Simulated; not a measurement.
# LaZn: stress in a strained cell

LaZn is deformed so: z strained by +1.5 % at fixed volume. What stress and forces result, by LAPW, PAW and all-electron datasets made for the crystal?

Method: DFT PBE, scalar-relativistic.

### 1 Starting point

The structure is cubic, space group Pm-3m (No. 221). The conventional cell has a = 3.750 Å, b = 3.750 Å, c = 3.750 Å, α = 90.00°, β = 90.00°, γ = 90.00°. La (site symmetry m-3m) has 8 Zn at 3.25 Å as nearest neighbours. Around Zn (site symmetry m-3m) lie 8 La at 3.25 Å.

Coordinates:

```cif
data_structure
_symmetry_space_group_name_H-M 'Pm-3m'
_symmetry_Int_Tables_number 221
_cell_length_a 3.7500
_cell_length_b 3.7500
_cell_length_c 3.7500
_cell_angle_alpha 90.000
_cell_angle_beta 90.000
_cell_angle_gamma 90.000
_cell_volume 52.73
loop_
_atom_site_label
_atom_site_type_symbol
_atom_site_symmetry_multiplicity
_atom_site_Wyckoff_symbol
_atom_site_fract_x
_atom_site_fract_y
_atom_site_fract_z
_atom_site_occupancy
La1 La 1 b 0.50000 0.50000 0.50000 1
Zn1 Zn 1 a 0.00000 0.00000 0.00000 1
```

The file gives the conventional cell by its symmetry; the runs use the cell typed in the input.

Atoms are numbered in the order of the input: La1, Zn2.

### 2 The deformed structure

Space group Pm-3m before, P4/mmm after.

### 3 Full-potential LAPW

Contents of input.yaml:

```yaml
crystal:
  lattice:
    - [3.7221875025, 0.0, 0.0]
    - [0.0, 3.7221875025, 0.0]
    - [0.0, 0.0, 3.80625]
  atoms:
    - { symbol: La, position: [0.5, 0.5, 0.5] }
    - { symbol: Zn, position: [0.0, 0.0, 0.0] }
kpoints:
  mp_grid: { grid: [11, 11, 11] }
scf:
  occupations: { method: fermi_dirac, width: 0.05 }
hamiltonian:
  xc: pbe
  pseudopotentials: { kind: all_electron, lapw: { basis_error: 0.00025 } }
output:
  forces: true
  stress: true
  eigenvalues: true
```

The program printed (excerpt; [...] marks lines left out):

```text
LAPW: plane waves up to 6.996 Å⁻¹, error target 2.5e-4 eV per atom; small_component_spin mean_spin; Zn in spheres of 1.640 Å, 20 of its electrons in bands, Dirac shells []; La in spheres of 1.608 Å, 29 of its electrons in bands, Dirac shells []
[...]
Pseudopotentials: kind: all_electron
Pseudopotential: La, LAPW, valence charge 29, Koelling and Harmon's equation, gaussian nucleus
Pseudopotential: Zn, LAPW, valence charge 20, Koelling and Harmon's equation, gaussian nucleus
Functional definition: PBE
[...]
Crystal: 2 atoms, lattice volume = 52.734 Å³
Basis set: ecut = 186.48566656543952 eV, 305 PW (Γ), exchange–correlation at level 2
Bands: 30, of which v1, the nominal top of the filled ones, is band 25 counted from 1 (24 counted from 0)
Symmetry: 16 space group operations
Space group: P4/mmm (ITA 123), of the structure as read, at distance tolerance 3.8e-5 Å
k-points: 126 of 1331
[...]
SCF iter   1: F=—  HF=-279982.149848 eV  |F-HF|=—  |Δ(HF+E_count)|=         —  Δρ=9.99e-3  dr2=9.89e-2  ethr=2.02e-4  ⟨swp⟩=2.9  Hψ=24683  notcnv=0
[...]
the basis was enlarged: its passes take 60.8 KiB over the memory plan, 1 of 1 planned eigensolver slots
[...]
SCF iter  10: F=-279981.864654 eV  HF=-279981.864654 eV  |F-HF|=5.14e-8  |Δ(HF+E_count)|=   6.66e-8  Δρ=4.32e-6  dr2=2.44e-8  ethr=2.83e-10  ⟨swp⟩=2.0  Hψ=12096  notcnv=0
[...]
SCF converged after 10 iterations
Free energy (F): -279981.864654 eV
[...]
E sigma→0 (E₀):  -279981.856615 eV
Entropy (-TS):   -0.016079 eV (-8.039 meV/atom)
Fermi energy:    13.726921 eV
[...]
--- Forces (eV/Å), atoms counted from 1 ---
  atom   1  La    -0.00000000     0.00000000     0.00000000
  atom   2  Zn     0.00000000    -0.00000000     0.00000000
[...]
--- Stress (GPa, compression-positive) ---
        0.777242       0.000000       0.000000
        0.000000       0.777242       0.000000
        0.000000       0.000000      -0.006447
  P = ⅓ Tr σ = 0.5160 GPa (5.160 kbar)
--- Band table (eV; the first three rows and the last of 126) ---
[...]
```

Run time: 42 s. Hardware: 1 thread, shared host.

Result: pressure 0.52 GPa; no gap.

### 4 PAW on the default files

Changes to input.yaml since step 3:

```diff
@@ -14,3 +14,3 @@
   xc: pbe
-  pseudopotentials: { kind: all_electron, lapw: { basis_error: 0.00025 } }
+  pseudopotentials: { kind: paw }
 output:
@@ -19 +19,2 @@
   eigenvalues: true
+  efg: { contact_densities: true }
```

The program printed (excerpt; [...] marks lines left out):

```text
La: output.efg is read without spin–orbit coupling, which moves field gradients at and beside such atoms by some per cent and up to a factor of two; PAW files take it under magnetization.noncollinear and magnetization.spin_orbit
[...]
Pseudopotentials: kind: paw
Pseudopotential: La, paw, valence charge 11, recommended cutoff 420 eV (normal)
Pseudopotential: Zn, paw, valence charge 12, recommended cutoff 420 eV (normal)
[... 1 set-up line as earlier in the session ...]
[...]
Crystal: 2 atoms, lattice volume = 52.734 Å³
Basis set: ecut = 420 eV, 1029 PW (Γ), exchange–correlation on 50×50×54 points (8 copies of the dense FFT grid, shifted against one another)
Bands: 16, of which v1, the nominal top of the filled ones, is band 12 counted from 1 (11 counted from 0)
[... 2 set-up lines as earlier in the session ...]
k-points: 126 of 1331
[...]
--- Forces (eV/Å), atoms counted from 1 ---
  atom   1  La    -0.00000000     0.00000000     0.00000000
  atom   2  Zn    -0.00000000     0.00000000     0.00000000
[...]
--- Stress (GPa, compression-positive) ---
        0.758578       0.000000       0.000000
        0.000000       0.758578       0.000000
        0.000000       0.000000      -0.023793
  P = ⅓ Tr σ = 0.4978 GPa (4.978 kbar)
--- PAW observables at the nuclei: V_zz in 10²¹ V/m², potentials from the cell's mean, atoms counted from 1 ---
  atom   1  La V_zz =    -1.436352   η = 0.0000   by run symmetry: allowed
            electrostatic potential = -9875.707639 V   contact ρ = 2247099.777287 e/Å³
  atom   2  Zn V_zz =    +0.034402   η = 0.0000   by run symmetry: allowed
            electrostatic potential = -3946.772184 V   contact ρ = 166633.893381 e/Å³
--- Band table (eV; the first three rows and the last of 126) ---
  k-point 0: bands = ["-22.0382", "-5.4429", "-5.3775", "-5.3775", "3.7612", "3.7616", "3.8998", "3.8998", "3.9103", "4.7375", "10.3713", "10.3835", "12.4186", "12.4864", "12.4864", "12.5825"]
[...]
```

Wall time 8.5 s (1 thread, shared host).

Read from it: pressure 0.50 GPa; no gap; Vzz La1 -1.44 (η = 0.00), Zn2 0.03 (η = 0.00) (10²¹ V/m²).

### 5 Datasets made for this crystal

Changes to input.yaml since step 4:

```diff
@@ -14,3 +14,3 @@
   xc: pbe
-  pseudopotentials: { kind: paw }
+  pseudopotentials: { kind: all_electron, datasets: crystal }
 output:
```

The program printed (excerpt; [...] marks lines left out):

```text
[...]
band count auto-derived: 24 (N_el = 23.0; filled up to band 12; 16 by the electrons, moments and atoms)
La: output.efg is read without spin–orbit coupling, which moves field gradients at and beside such atoms by some per cent and up to a factor of two; PAW files take it under magnetization.noncollinear and magnetization.spin_orbit
[...]
[... 1 set-up line as earlier in the session ...]
Pseudopotential: La, paw, valence charge 11, recommended cutoff 260 eV (normal), Koelling and Harmon's equation, gaussian nucleus
Pseudopotential: Zn, paw, valence charge 12, recommended cutoff 260 eV (normal), Koelling and Harmon's equation, gaussian nucleus
[... 1 set-up line as earlier in the session ...]
[...]
Crystal: 2 atoms, lattice volume = 52.734 Å³
Basis set: ecut = 260 eV, 487 PW (Γ), exchange–correlation on 40×40×48 points (8 copies of the dense FFT grid, shifted against one another)
[...]
  atom   2  Zn    -0.00000000    -0.00000000     0.00000000
[...]
--- Stress (GPa, compression-positive) ---
        0.777115       0.000000       0.000000
        0.000000       0.777115       0.000000
        0.000000       0.000000      -0.006581
  P = ⅓ Tr σ = 0.5159 GPa (5.159 kbar)
--- PAW observables at the nuclei: V_zz in 10²¹ V/m², potentials from the cell's mean, atoms counted from 1 ---
  atom   1  La V_zz =    -1.431598   η = 0.0000   by run symmetry: allowed
            electrostatic potential = -9875.883165 V   contact ρ = 2246672.325300 e/Å³
  atom   2  Zn V_zz =    +0.039562   η = 0.0000   by run symmetry: allowed
            electrostatic potential = -3946.853832 V   contact ρ = 166705.333178 e/Å³
--- Band table (eV; the first three rows and the last of 126) ---
  k-point 0: bands = ["-19.0985", "-2.5051", "-2.4396", "-2.4396", "6.7077", "6.7082", "6.8471", "6.8471", "6.8575", "7.6733", "13.3072", "13.3194", "15.3740", "15.4427", "15.4427", "15.5414", "15.5715", "15.5715", "15.8102", "18.2382", "18.2382"]
[...]
```

It took 31 s on 1 thread, shared host.

In short: pressure 0.52 GPa; no gap; Vzz La1 -1.43 (η = 0.00), Zn2 0.04 (η = 0.00) (10²¹ V/m²).

### 6 Stress and forces compared

Stress (GPa, compression positive):

| method | xx | yy | zz | yz | xz | xy |
| --- | --- | --- | --- | --- | --- | --- |
| LAPW | 0.78 | 0.78 | -0.01 | 0.00 | 0.00 | 0.00 |
| PAW | 0.76 | 0.76 | -0.02 | 0.00 | 0.00 | 0.00 |
| crystal datasets | 0.78 | 0.78 | -0.01 | 0.00 | 0.00 | 0.00 |

| method | pressure (GPa) | Vzz La1 (10²¹ V/m²) | Vzz Zn2 (10²¹ V/m²) | SCF cycles, all passes | time |
| --- | --- | --- | --- | --- | --- |
| LAPW | 0.52 | – | – | 10 | 42 s |
| PAW | 0.50 | -1.44 | 0.03 | 6 | 8.5 s |
| crystal datasets | 0.52 | -1.43 | 0.04 | 10 | 31 s |

### 7 Summary of results

```
                                 quantity                                           value
                                 pressure  LAPW 0.52, PAW 0.50, crystal datasets 0.52 GPa
largest shear or deviatoric stress (LAPW)                                        0.52 GPa
```

In words: The largest part of the stress beyond the pressure is 0.52 GPa in size, in the zz component; the atoms are carried along and not relaxed. No run of the undeformed cell stands beside it, so the pressure holds what the given cell had before the change. PAW: stress within 0.02 GPa of LAPW. Crystal datasets: stress within 0.01 GPa of LAPW. Spin-orbit coupling is left out, though the cell holds La; in elements this heavy it can shift bands and gaps by tenths of an eV.
